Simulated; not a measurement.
# YNi2Ge2: a trial structure relaxed, part 2 of 2

Aim: relax YNi2Ge2 from this start, structure listed in a database for this formula (I4/mmm, No. 139), and see where it ends.

DFT PBE, scalar-relativistic, plane waves, PAW. Earlier steps stand in the parts before.

**4. Variant: mp_grid.grid [21, 21, 21]**

Input file input.yaml:

```yaml
crystal:
  lattice:
    - [-2.0356509393, 2.0356509393, 4.913020422]
    - [2.0356509393, -2.0356509393, 4.913020422]
    - [2.0356509393, 2.0356509393, -4.913020422]
  atoms:
    - { symbol: "Y", position: [0.0, 0.0, 0.0] }
    - { symbol: Ni, position: [0.25, 0.75, 0.5] }
    - { symbol: Ni, position: [0.75, 0.25, 0.5] }
    - { symbol: Ge, position: [0.6288644903, 0.6288644903, 0.0] }
    - { symbol: Ge, position: [0.3711355097, 0.3711355097, 0.0] }
basis:
  ecutwfc: 420
kpoints:
  mp_grid: { grid: [21, 21, 21] }
hamiltonian:
  xc: pbe
scf:
  occupations: { method: gaussian, width: 0.1 }
output:
  forces: true
  eigenvalues: true
  stress: true
```

The run is started by

```sh
$ dft run input.yaml --threads 1 --pin off --max-ram 2560MiB --backend cpu --events-out ev --progress --plain --runs-dir out
```

Output, cut to the lines that bear on the results:

```text
Warning: RAYON_NUM_THREADS=1 ignored (pool sized by the plan → 1); use --threads N
[...]
Pseudopotentials: kind: paw
Pseudopotential: Y, paw, valence charge 11, recommended cutoff 420 eV (normal), Y.paw
Pseudopotential: Ni, paw, valence charge 18, recommended cutoff 420 eV (normal), Ni.paw
Pseudopotential: Ge, paw, valence charge 14, recommended cutoff 420 eV (normal), Ge.paw
Functional definition: PBE
[...]
Crystal: 5 atoms, lattice volume = 81.436 Å³
Basis set: ecut = 420 eV, 1637 PW (Γ), exchange–correlation on 80×80×80 points (8 copies of the dense FFT grid, shifted against one another)
Bands: 45, of which v1, the nominal top of the filled ones, is band 38 counted from 1 (37 counted from 0)
Symmetry: 16 space group operations
Space group: I4/mmm (ITA 139), of the structure as read, at distance tolerance 4.3e-5 Å
k-points: 726 of 9261
[...]
SCF iter   1: F=—  HF=-24121.570438 eV  |F-HF|=—  |Δ(HF+E_count)|=         —  Δρ=4.02e-3  dr2=1.03e-2  ethr=1.77e-3  ⟨swp⟩=5.8  Hψ=110335  notcnv=0  defer=173
[...]
SCF iter   7: F=-24121.570612 eV  HF=-24121.570612 eV  |F-HF|=7.41e-8  |Δ(HF+E_count)|=   1.86e-8  Δρ=6.06e-6  dr2=3.23e-8  ethr=1.33e-10  ⟨swp⟩=7.5  Hψ=129903  notcnv=0
[...]
SCF converged after 7 iterations
Free energy (F): -24121.570612 eV
[...]
E sigma→0 (E₀):  -24121.562146 eV
Entropy (-TS):   -0.016933 eV (-3.387 meV/atom)
Fermi energy:    13.866222 eV
[...]
--- Forces (eV/Å), atoms counted from 1 ---
  atom   1  Y      0.00000000     0.00000000     0.00000000
  atom   2  Ni     0.00000000     0.00000000     0.00000000
  atom   3  Ni    -0.00000000     0.00000000     0.00000000
  atom   4  Ge     0.00000000    -0.00000000     0.00063752
  atom   5  Ge     0.00000000    -0.00000000    -0.00063752
[...]
--- Stress (GPa, compression-positive) ---
       -0.012013      -0.000000      -0.000000
       -0.000000      -0.012013      -0.000000
        0.000000      -0.000000      -0.006240
  P = ⅓ Tr σ = -0.0101 GPa (-0.101 kbar)
--- Band table (eV; the first three rows and the last of 726) ---
[...]
```

Run time: 65 s. Hardware: 1 thread of Intel Xeon 6975P-C (Granite Rapids), shared host; peak memory 1.8 GiB.

| run | ending | energy change | pressure (GPa) | gap (eV) | force (eV/Å) | cycles | time |
| --- | --- | --- | --- | --- | --- | --- | --- |
| step 3 | converged | 0 | 0.0 | 0.00 | 0.00 | - | 2 min |
| variant | converged | +0.1 meV/atom | 0.0 | 0.00 | 0.00 | 7 | 65 s |

Changing the k-point mesh leaves the energy as it was (+0.1 meV/atom).

**5. Results**

The summary covers parts 1 to 2. Changes of volume or cell count from the first structure of part 1.

Formation energies count from the elements, computed with the same settings in runs not shown here.

```
                          quantity                                                                      value
               cell (conventional)  a = 4.071 Å, b = 4.071 Å, c = 9.826 Å, α = 90.00°, β = 90.00°, γ = 90.00°
                       space group                                                           I4/mmm (No. 139)
                            volume                                                              16.29 Å³/atom
                   gap on the mesh                                                               none (metal)
formation energy from the elements                                                             -0.698 eV/atom
```

**Reading.** The space group stayed I4/mmm, and from the first guess the volume went from 15.89 to 16.29 Å³/atom. With -0.70 eV/atom it lies under the elements, which doesn't yet make it stable against other compounds of them. A spin-polarised run here lost its starting moments, which speaks against magnetism, though one start doesn't rule it out.
